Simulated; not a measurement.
**GeHBr (triplet): wave-function methods side by side, cc-pVDZ**

How much of the correlation energy of GeHBr (triplet) does each wave-function method recover here?

Computed with an electronic-structure code, Gaussian basis. Level: cc-pVDZ, core rule «outside noble gas», up to 28 orbitals frozen.

The runs, in order: UHF; CCSD(T) on ROHF; CCSD(T) on UHF; BCCD(T) on ROHF; CISD; CCSDT(Q) on ROHF; CCSDT(Q) on UHF; CCSDTQ on ROHF; CCSDTQ on UHF; CASSCF and MRCISD+Q, 12 electrons in 9 orbitals; CASSCF and MRCISD+Q(relaxed), 12 electrons in 9 orbitals; CASSCF and NEVPT2, 12 electrons in 9 orbitals.

6 further runs of the same task are left out: 2 for a known fault of the program, 4 set aside as unsound or not needed.

## Step 1: What is computed

The geometry is a PBE0/def2-TZVP stationary point (not a proven minimum). No spin-orbit coupling is included. The filled d shell of Ge, Br may be among the frozen orbitals whatever the setting's name suggests; the logs give the count.

3 atoms, charge 0, spin multiplicity 3.

Atoms are counted from 1 here; the program's logs count them from 0.

Bond lengths: Ge1–Br2 2.300 Å, Ge1–H3 1.556 Å. Angles: Br2–Ge1–H3 115.8°.

In the tables R marks a restricted open-shell determinant and U an unrestricted one; 'valence' is the active space of 12 electrons in 9 orbitals; energies count from the table's Hartree-Fock row.

## Step 2: UHF

Input file in.yaml:

```yaml
crystal:
  periodic: [false, false, false]
  atoms:
    - {symbol: Ge, position_ang: [0.000000, -0.482260, 0.527082]}
    - {symbol: Br, position_ang: [0.000000, -0.416051, -1.771802]}
    - {symbol: H, position_ang: [0.000000, 0.898312, 1.244719]}
basis:
  gaussian: {orbitals: cc-pVDZ}
magnetization: {spin_polarized: true, initial_magnetization: 2}
hamiltonian: {xc: hf}
output: {orbitals: {seedname: orbitals}}
```

Run with:

```bash
$ dft run in.yaml --threads 1 --pin off --events-out ev --progress --plain --max-ram 4096MiB --backend cpu
```

Log:

```text
Functional definition: HF
  name "HF"
  cite "Fock, Z. Phys. 61, 126 (1930) doi:10.1007/BF01340294"
  parent pbe
  exchange = exact_x
  correlation = 0
686 factors; integrals over basis functions are off by at most 1.2e-3 eV
mean field evaluation 1: about -126485.3353 eV, gradient 7.7e0 eV
mean field evaluation 2: about -126485.3376 eV, gradient 7.7e0 eV
mean field evaluation 4: about -126486.1522 eV, gradient 1.6e0 eV
mean field evaluation 8: about -126486.2190 eV, gradient 4.9e-2 eV
mean field -126486.21928219 eV, -4648.2828231816 hartree, gradient 2.3e-5 eV, S^2 2.008630; 0 other end points of the search recorded, 0 dependent functions left out
reference -126486.21928219 eV, -4648.2828231816 hartree; 35, 33 occupied and 24, 26 virtual orbitals, 686 factors
Total energy: -126486.21928219 eV, -4648.2828231816 hartree
```

It took 1.4 s on 1 thread of AMD EPYC 7R13, shared host.

From the report: ⟨S²⟩ of the determinant 2.009 (pure triplet: 2.00).

## Step 3: CCSD(T) on ROHF

in.yaml: that of step 2 with these lines changed.

```diff
@@ -8,4 +8,4 @@
   gaussian: {orbitals: cc-pVDZ}
-magnetization: {spin_polarized: true, initial_magnetization: 2}
-hamiltonian: {xc: hf}
-output: {orbitals: {seedname: orbitals}}
+magnetization: {spin_polarized: false, initial_magnetization: 2}
+correlation: {method: ccsd_t, electrons: outside_noble_gas}
+output: {forces: true}
```

The command is unchanged.

Log:

```text
Functional definition: HF
  name "HF"
  cite "Fock, Z. Phys. 61, 126 (1930) doi:10.1007/BF01340294"
  parent pbe
  exchange = exact_x
  correlation = 0
686 factors; integrals over basis functions are off by at most 1.2e-3 eV
mean field evaluation 1: about -126485.3102 eV, gradient 9.6e0 eV
mean field evaluation 2: about -126485.3122 eV, gradient 9.6e0 eV
mean field evaluation 4: about -126486.0933 eV, gradient 1.7e0 eV
mean field evaluation 8: about -126486.1421 eV, gradient 8.0e-4 eV
mean field evaluation 16: about -126486.1383 eV, gradient 1.6e-1 eV
mean field evaluation 32: about -126482.5242 eV, gradient 1.4e0 eV
mean field evaluation 64: about -126482.7380 eV, gradient 1.5e-2 eV
mean field -126486.14211894 eV, -4648.2799874848 hartree, gradient 2.9e-6 eV, S^2 2.000000; 2 other end points of the search recorded, 0 dependent functions left out
determinant -126486.14211894 eV, -4648.2799874848 hartree, with singles and doubles -126491.60693827 eV, -4648.4808158909 hartree
determinant -126482.76608690 eV, -4648.1559205954 hartree, with singles and doubles -126488.54371122 eV, -4648.3682443731 hartree
determinant -126482.73795790 eV, -4648.1548868739 hartree, with singles and doubles -126488.30092624 eV, -4648.3593221897 hartree
28 core orbitals not correlated: weight in the atoms' cores, before any rotation towards them, 0.999 or more for the frozen orbitals, at most 0.000 for the correlated occupied ones
reference -126486.14211894 eV, -4648.2799874848 hartree; 7, 5 occupied and 24, 26 virtual orbitals, 686 factors
second order -4.74804592 eV of doubles, -0.03997379 eV of singles
cycle   1  -5.46505709 eV  change   -2.4e-4 eV  update   1.2e-3
cycle   2  -5.46536703 eV  change   -3.1e-4 eV  update   8.8e-4
cycle   3  -5.46527915 eV  change    8.8e-5 eV  update   3.4e-4
cycle   4  -5.46527262 eV  change    6.5e-6 eV  update   1.6e-4
cycle   5  -5.46543117 eV  change   -1.6e-4 eV  update   3.9e-5
cycle   6  -5.46549353 eV  change   -6.2e-5 eV  update   1.7e-5
cycle   7  -5.46549197 eV  change    1.6e-6 eV  update   5.0e-6
cycle   8  -5.46548959 eV  change    2.4e-6 eV  update   1.6e-6
perturbative correction -0.12991143 eV, -0.0047741571 hartree
the calculation of the forces begins
Total energy: -126491.73751997 eV, -4648.4856146796 hartree
Atom 0 at     0.000000    -0.482260     0.527082 Å, force     0.000000    -0.045784     0.459286 eV/Å
Atom 1 at     0.000000    -0.416051    -1.771802 Å, force     0.000000     0.005415    -0.494991 eV/Å
Atom 2 at     0.000000     0.898312     1.244719 Å, force    -0.000000     0.040368     0.035706 eV/Å
Dipole moment:    -0.000000     0.000340     0.268945 e Å
```

Wall time 6 s (1 thread of AMD EPYC 7R13, shared host).

From the report: correlation -5.5954 eV; T1 0.023; largest double amplitude 0.03.

## Step 4: CCSD(T) on UHF

in.yaml: that of step 3 with these lines changed.

```diff
@@ -8,3 +8,3 @@
   gaussian: {orbitals: cc-pVDZ}
-magnetization: {spin_polarized: false, initial_magnetization: 2}
+magnetization: {spin_polarized: true, initial_magnetization: 2}
 correlation: {method: ccsd_t, electrons: outside_noble_gas}
```

The command is unchanged.

Log:

```text
Functional definition: HF
  name "HF"
  cite "Fock, Z. Phys. 61, 126 (1930) doi:10.1007/BF01340294"
  parent pbe
  exchange = exact_x
  correlation = 0
686 factors; integrals over basis functions are off by at most 1.2e-3 eV
mean field evaluation 1: about -126485.3353 eV, gradient 7.7e0 eV
mean field evaluation 2: about -126485.3376 eV, gradient 7.7e0 eV
mean field evaluation 4: about -126486.1522 eV, gradient 1.6e0 eV
mean field evaluation 8: about -126486.2190 eV, gradient 4.9e-2 eV
mean field evaluation 16: about -126486.1494 eV, gradient 1.6e0 eV
mean field evaluation 32: about -126482.9565 eV, gradient 2.0e-3 eV
mean field evaluation 64: about -126482.9563 eV, gradient 4.6e-2 eV
mean field -126486.21928219 eV, -4648.2828231816 hartree, gradient 1.5e-6 eV, S^2 2.008630; 2 other end points of the search recorded, 0 dependent functions left out
determinant -126486.21928219 eV, -4648.2828231816 hartree, with singles and doubles -126491.61824775 eV, -4648.4812315065 hartree
determinant -126482.95647091 eV, -4648.1629170790 hartree, with singles and doubles -126488.31017893 eV, -4648.3596622198 hartree
determinant -126482.88895927 eV, -4648.1604360719 hartree, with singles and doubles -126488.55507635 eV, -4648.3686620340 hartree
28 core orbitals not correlated: weight in the atoms' cores, before any rotation towards them, 0.999 or more for the frozen orbitals, at most 0.000 for the correlated occupied ones
reference -126486.21928219 eV, -4648.2828231816 hartree; 7, 5 occupied and 24, 26 virtual orbitals, 686 factors
second order -4.72620134 eV of doubles, -0.00000000 eV of singles
cycle   1  -5.39914292 eV  change   -1.8e-4 eV  update   1.1e-3
cycle   2  -5.39943690 eV  change   -2.9e-4 eV  update   7.9e-4
cycle   3  -5.39933838 eV  change    9.9e-5 eV  update   2.8e-4
cycle   4  -5.39934021 eV  change   -1.8e-6 eV  update   1.3e-4
cycle   5  -5.39945289 eV  change   -1.1e-4 eV  update   2.6e-5
cycle   6  -5.39949398 eV  change   -4.1e-5 eV  update   1.1e-5
cycle   7  -5.39949372 eV  change    2.6e-7 eV  update   3.1e-6
cycle   8  -5.39949221 eV  change    1.5e-6 eV  update   1.1e-6
perturbative correction -0.12847388 eV, -0.0047213282 hartree
the calculation of the forces begins
Total energy: -126491.74724828 eV, -4648.4859721887 hartree
Atom 0 at     0.000000    -0.482260     0.527082 Å, force    -0.000000    -0.043107     0.461461 eV/Å
Atom 1 at     0.000000    -0.416051    -1.771802 Å, force     0.000000     0.005726    -0.495100 eV/Å
Atom 2 at     0.000000     0.898312     1.244719 Å, force    -0.000000     0.037381     0.033640 eV/Å
Dipole moment:     0.000000    -0.000360     0.270210 e Å
```

Wall time 8 s (1 thread of AMD EPYC 7R13, shared host).

From the report: ⟨S²⟩ of the determinant 2.009 (pure triplet: 2.00); correlation -5.5280 eV; T1 0.018; largest double amplitude 0.03.

## Step 5: BCCD(T) on ROHF

in.yaml: that of step 4 with these lines changed.

```diff
@@ -8,4 +8,3 @@
   gaussian: {orbitals: cc-pVDZ}
-magnetization: {spin_polarized: true, initial_magnetization: 2}
-correlation: {method: ccsd_t, electrons: outside_noble_gas}
-output: {forces: true}
+magnetization: {spin_polarized: false, initial_magnetization: 2}
+correlation: {method: bccd_t, electrons: outside_noble_gas}
```

Launched as before.

Log:

```text
Functional definition: HF
  name "HF"
  cite "Fock, Z. Phys. 61, 126 (1930) doi:10.1007/BF01340294"
  parent pbe
  exchange = exact_x
  correlation = 0
686 factors; integrals over basis functions are off by at most 1.2e-3 eV
mean field evaluation 1: about -126485.3102 eV, gradient 9.6e0 eV
mean field evaluation 2: about -126485.3122 eV, gradient 9.6e0 eV
mean field evaluation 4: about -126486.0933 eV, gradient 1.7e0 eV
mean field evaluation 8: about -126486.1421 eV, gradient 8.0e-4 eV
mean field evaluation 16: about -126486.1383 eV, gradient 1.6e-1 eV
mean field evaluation 32: about -126482.5242 eV, gradient 1.4e0 eV
mean field evaluation 64: about -126482.7380 eV, gradient 1.5e-2 eV
mean field -126486.14211894 eV, -4648.2799874848 hartree, gradient 2.9e-6 eV, S^2 2.000000; 2 other end points of the search recorded, 0 dependent functions left out
determinant -126486.14211894 eV, -4648.2799874848 hartree, with singles and doubles -126491.60693827 eV, -4648.4808158909 hartree
determinant -126482.76608690 eV, -4648.1559205954 hartree, with singles and doubles -126488.54371122 eV, -4648.3682443731 hartree
determinant -126482.73795790 eV, -4648.1548868739 hartree, with singles and doubles -126488.30092624 eV, -4648.3593221897 hartree
28 core orbitals not correlated: weight in the atoms' cores, before any rotation towards them, 0.999 or more for the frozen orbitals, at most 0.000 for the correlated occupied ones
reference -126486.14211894 eV, -4648.2799874848 hartree; 7, 5 occupied and 24, 26 virtual orbitals, 686 factors
second order -4.74804592 eV of doubles, -0.03997379 eV of singles
cycle   1  -5.46068909 eV  change    4.1e-3 eV  update   9.0e-3
cycle   2  -5.45916564 eV  change    1.5e-3 eV  update   2.4e-3
cycle   3  -5.45856758 eV  change    6.0e-4 eV  update   1.5e-3
cycle   4  -5.45807564 eV  change    4.9e-4 eV  update   7.9e-4
cycle   5  -5.45834702 eV  change   -2.7e-4 eV  update   3.7e-4
cycle   6  -5.45835807 eV  change   -1.1e-5 eV  update   1.5e-4
cycle   7  -5.45834976 eV  change    8.3e-6 eV  update   5.4e-5
cycle   8  -5.45835110 eV  change   -1.3e-6 eV  update   2.3e-5
cycle   9  -5.45834863 eV  change    2.5e-6 eV  update   7.5e-6
perturbative correction -0.13730755 eV, -0.0050459593 hartree
Total energy: -126491.73777513 eV, -4648.4856240566 hartree
```

Wall time 4.5 s (1 thread of AMD EPYC 7R13, shared host).

From the report: correlation -5.5957 eV; largest double amplitude 0.03.

## Step 6: CISD

in.yaml: that of step 5 with these lines changed.

```diff
@@ -9,2 +9,2 @@
 magnetization: {spin_polarized: false, initial_magnetization: 2}
-correlation: {method: bccd_t, electrons: outside_noble_gas}
+correlation: {active_space: {ras: {orbitals: [5, 2, 24], electrons: 12, max_holes: 2, max_particles: 2}, fixed_orbitals: true}}
```

Launched as before.

Log:

```text
Functional definition: HF
  name "HF"
  cite "Fock, Z. Phys. 61, 126 (1930) doi:10.1007/BF01340294"
  parent pbe
  exchange = exact_x
  correlation = 0
686 factors; integrals over basis functions are off by at most 1.2e-3 eV
mean field evaluation 1: about -126485.3102 eV, gradient 9.6e0 eV
mean field evaluation 2: about -126485.3122 eV, gradient 9.6e0 eV
mean field evaluation 4: about -126486.0933 eV, gradient 1.7e0 eV
mean field evaluation 8: about -126486.1421 eV, gradient 8.0e-4 eV
mean field -126486.14211894 eV, -4648.2799874848 hartree, gradient 2.9e-6 eV, S^2 2.000000; 0 other end points of the search recorded, 0 dependent functions left out
reference -126486.14211894 eV, -4648.2799874848 hartree; 35, 33 occupied and 24, 26 virtual orbitals, 686 factors
state -126491.22734756 eV, -4648.4668661894 hartree
Total energy: -126491.22734756 eV, -4648.4668661894 hartree
```

Wall time 2.6 s (1 thread of AMD EPYC 7R13, shared host).

From the report: 64,178 determinants.

## Step 7: CCSDT(Q) on ROHF

in.yaml: that of step 6 with these lines changed.

```diff
@@ -9,2 +9,2 @@
 magnetization: {spin_polarized: false, initial_magnetization: 2}
-correlation: {active_space: {ras: {orbitals: [5, 2, 24], electrons: 12, max_holes: 2, max_particles: 2}, fixed_orbitals: true}}
+correlation: {method: ccsdt_q, electrons: outside_noble_gas}
```

Launched as before.

Log:

```text
Functional definition: HF
  name "HF"
  cite "Fock, Z. Phys. 61, 126 (1930) doi:10.1007/BF01340294"
  parent pbe
  exchange = exact_x
  correlation = 0
1151 factors; integrals over basis functions are off by at most 1.6e-7 eV
mean field evaluation 1: about -126485.2962 eV, gradient 9.6e0 eV
mean field evaluation 2: about -126485.3114 eV, gradient 9.6e0 eV
mean field evaluation 4: about -126486.0931 eV, gradient 1.7e0 eV
mean field evaluation 8: about -126486.1418 eV, gradient 1.6e-1 eV
mean field evaluation 16: about -126485.9349 eV, gradient 4.4e0 eV
mean field evaluation 32: about -126482.7381 eV, gradient 3.7e-2 eV
mean field evaluation 64: about -126481.7705 eV, gradient 1.4e1 eV
mean field -126486.14226670 eV, -4648.2799929148 hartree, gradient 2.5e-6 eV, S^2 2.000000; 1 other end points of the search recorded, 0 dependent functions left out
determinant -126486.14226670 eV, -4648.2799929148 hartree, with singles and doubles -126491.60708433 eV, -4648.4808212583 hartree
determinant -126482.73812153 eV, -4648.1548928871 hartree, with singles and doubles -126488.30109466 eV, -4648.3593283790 hartree
28 core orbitals not correlated: weight in the atoms' cores, before any rotation towards them, 0.999 or more for the frozen orbitals, at most 0.000 for the correlated occupied ones
reference -126486.14226670 eV, -4648.2799929148 hartree; 7, 5 occupied and 24, 26 virtual orbitals, 1151 factors
second order -4.74805218 eV of doubles, -0.03997400 eV of singles
cycle   1  -5.25737915 eV  change   -4.7e-1 eV  update   7.1e-2
cycle   2  -5.50911039 eV  change   -2.5e-1 eV  update   3.3e-2
cycle   3  -5.61901403 eV  change   -1.1e-1 eV  update   2.2e-2
cycle   4  -5.61053273 eV  change    8.5e-3 eV  update   9.3e-3
cycle   5  -5.61462688 eV  change   -4.1e-3 eV  update   5.2e-3
cycle   6  -5.61757577 eV  change   -2.9e-3 eV  update   2.6e-3
cycle   7  -5.61682335 eV  change    7.5e-4 eV  update   1.5e-3
cycle   8  -5.61702105 eV  change   -2.0e-4 eV  update   6.1e-4
cycle   9  -5.61725896 eV  change   -2.4e-4 eV  update   2.8e-4
cycle  10  -5.61709874 eV  change    1.6e-4 eV  update   1.2e-4
cycle  11  -5.61715917 eV  change   -6.0e-5 eV  update   5.1e-5
cycle  12  -5.61716245 eV  change   -3.3e-6 eV  update   1.9e-5
cycle  13  -5.61717219 eV  change   -9.7e-6 eV  update   9.6e-6
cycle  14  -5.61717984 eV  change   -7.6e-6 eV  update   4.4e-6
cycle  15  -5.61717972 eV  change    1.2e-7 eV  update   2.0e-6
cycle  16  -5.61717929 eV  change    4.3e-7 eV  update   9.9e-7
perturbative correction -0.01022909 eV, -0.0003759121 hartree
Total energy: -126491.76967508 eV, -4648.4867963582 hartree
```

It took 20 s on 1 thread of AMD EPYC 7R13, shared host; peak memory 0.43 GiB.

From the report: correlation -5.6274 eV; T1 0.024; largest double amplitude 0.04.

## Step 8: CCSDT(Q) on UHF

in.yaml: that of step 7 with these lines changed.

```diff
@@ -8,3 +8,3 @@
   gaussian: {orbitals: cc-pVDZ}
-magnetization: {spin_polarized: false, initial_magnetization: 2}
+magnetization: {spin_polarized: true, initial_magnetization: 2}
 correlation: {method: ccsdt_q, electrons: outside_noble_gas}
```

Launched as before.

Log:

```text
Functional definition: HF
  name "HF"
  cite "Fock, Z. Phys. 61, 126 (1930) doi:10.1007/BF01340294"
  parent pbe
  exchange = exact_x
  correlation = 0
1151 factors; integrals over basis functions are off by at most 1.6e-7 eV
mean field evaluation 1: about -126485.3215 eV, gradient 7.7e0 eV
mean field evaluation 2: about -126485.3370 eV, gradient 7.8e0 eV
mean field evaluation 4: about -126486.1514 eV, gradient 1.6e0 eV
mean field evaluation 8: about -126486.2194 eV, gradient 5.2e-3 eV
mean field evaluation 16: about -126486.1346 eV, gradient 1.6e0 eV
mean field evaluation 32: about -126482.9566 eV, gradient 3.1e-2 eV
mean field evaluation 64: about -126482.8891 eV, gradient 1.1e-3 eV
mean field -126486.21943045 eV, -4648.2828286303 hartree, gradient 3.0e-6 eV, S^2 2.008630; 2 other end points of the search recorded, 0 dependent functions left out
determinant -126486.21943045 eV, -4648.2828286303 hartree, with singles and doubles -126491.61839389 eV, -4648.4812368771 hartree
determinant -126482.95663654 eV, -4648.1629231655 hartree, with singles and doubles -126488.31034482 eV, -4648.3596683161 hartree
determinant -126482.88911038 eV, -4648.1604416250 hartree, with singles and doubles -126488.55522544 eV, -4648.3686675129 hartree
28 core orbitals not correlated: weight in the atoms' cores, before any rotation towards them, 0.999 or more for the frozen orbitals, at most 0.000 for the correlated occupied ones
reference -126486.21943045 eV, -4648.2828286303 hartree; 7, 5 occupied and 24, 26 virtual orbitals, 1151 factors
second order -4.72620696 eV of doubles, -0.00000000 eV of singles
cycle   1  -5.19558954 eV  change   -4.7e-1 eV  update   7.0e-2
cycle   2  -5.44582076 eV  change   -2.5e-1 eV  update   3.1e-2
cycle   3  -5.55149803 eV  change   -1.1e-1 eV  update   2.1e-2
cycle   4  -5.54417769 eV  change    7.3e-3 eV  update   8.1e-3
cycle   5  -5.54739682 eV  change   -3.2e-3 eV  update   4.6e-3
cycle   6  -5.55003744 eV  change   -2.6e-3 eV  update   2.3e-3
cycle   7  -5.54950412 eV  change    5.3e-4 eV  update   1.3e-3
cycle   8  -5.54960919 eV  change   -1.1e-4 eV  update   5.7e-4
cycle   9  -5.54981407 eV  change   -2.0e-4 eV  update   2.7e-4
cycle  10  -5.54966818 eV  change    1.5e-4 eV  update   1.1e-4
cycle  11  -5.54972314 eV  change   -5.5e-5 eV  update   4.8e-5
cycle  12  -5.54972670 eV  change   -3.6e-6 eV  update   1.7e-5
cycle  13  -5.54973511 eV  change   -8.4e-6 eV  update   8.0e-6
cycle  14  -5.54974191 eV  change   -6.8e-6 eV  update   3.4e-6
cycle  15  -5.54974259 eV  change   -6.8e-7 eV  update   1.5e-6
cycle  16  -5.54974258 eV  change    9.8e-9 eV  update   7.7e-7
perturbative correction -0.01118726 eV, -0.0004111242 hartree
Total energy: -126491.78036029 eV, -4648.4871890326 hartree
```

Run time: 17 s. Hardware: 1 thread of AMD EPYC 7R13, shared host; peak memory 0.36 GiB.

From the report: ⟨S²⟩ of the determinant 2.009 (pure triplet: 2.00); correlation -5.5609 eV; T1 0.019; largest double amplitude 0.04.

(Part 1 of 2 ends here.)
